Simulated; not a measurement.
TaTi3 under changes of volume

One of the cells (17.650 Å³/atom); the others are scaled copies at fixed shape and fractional positions:

```
CELL_PARAMETERS angstrom
4.13305 0.00000 0.00000
0.00000 4.13305 0.00000
0.00000 0.00000 4.13305
ATOMIC_POSITIONS crystal
Ta 0.00000 0.00000 0.00000
Ti 0.50000 0.50000 0.00000
Ti 0.50000 0.00000 0.50000
Ti 0.00000 0.50000 0.50000
```

The cell comes from a database or a generator and needn't be the stable form of this composition.

| Quantity | Value |
| --- | --- |
| Program | unnamed code |
| Functional | PBEsol |
| Potentials or basis | built-in PAW |
| Cutoff | 420 eV (not typed: the program's choice for these potentials) |
| k mesh | 7 × 7 × 7 |
| Occupations | fermi-dirac, width 0.05 eV |
| Spin | no spin polarisation |

```tsv
volume (Å³/atom)	energy over the lowest point (meV/atom)	pressure (GPa)
16.591	?	?
16.944	0.00	0.3
17.297	2.35	-2.4
17.650	10.38	-4.9
18.003	23.67	-7.1
18.356	41.76	-9.2
18.709	64.25	-11.1
```

Q: What does the run at 16.591 Å³/atom give?

A: Energy over the lowest point 3.84 meV/atom; pressure 3.3 GPa.

Worked out: A Birch-Murnaghan fit of order 3 (a polynomial in V^(-2/3)) to the other rows has its minimum at 16.98 Å³/atom with B0 = V·E''(V) = 134 GPa and B' = 3.1. It gives 3.88 meV/atom at 16.591 Å³/atom, against the run's 3.84, and -dE/dV = 3.3 GPa, against 3.3.

Energies are extrapolated to zero smearing.

Caveats: the PAW data sets come from PBE, with cores solved anew for the run's functional, which leaves a small shift of forces and pressure.

Run times: 7 timed runs behind this (PBEsol single point; inputs of 4 atoms) took 1.6 to 1.9 s of wall time each (median 1.7 s), on one thread of Intel Xeon at 2.3 GHz. Launch command: `dft run input.yaml --threads 1 --pin off --max-ram 3584MiB --backend cpu --events-out ev --progress --plain --runs-dir out`. The hosts were shared with other jobs. The program was a development build.
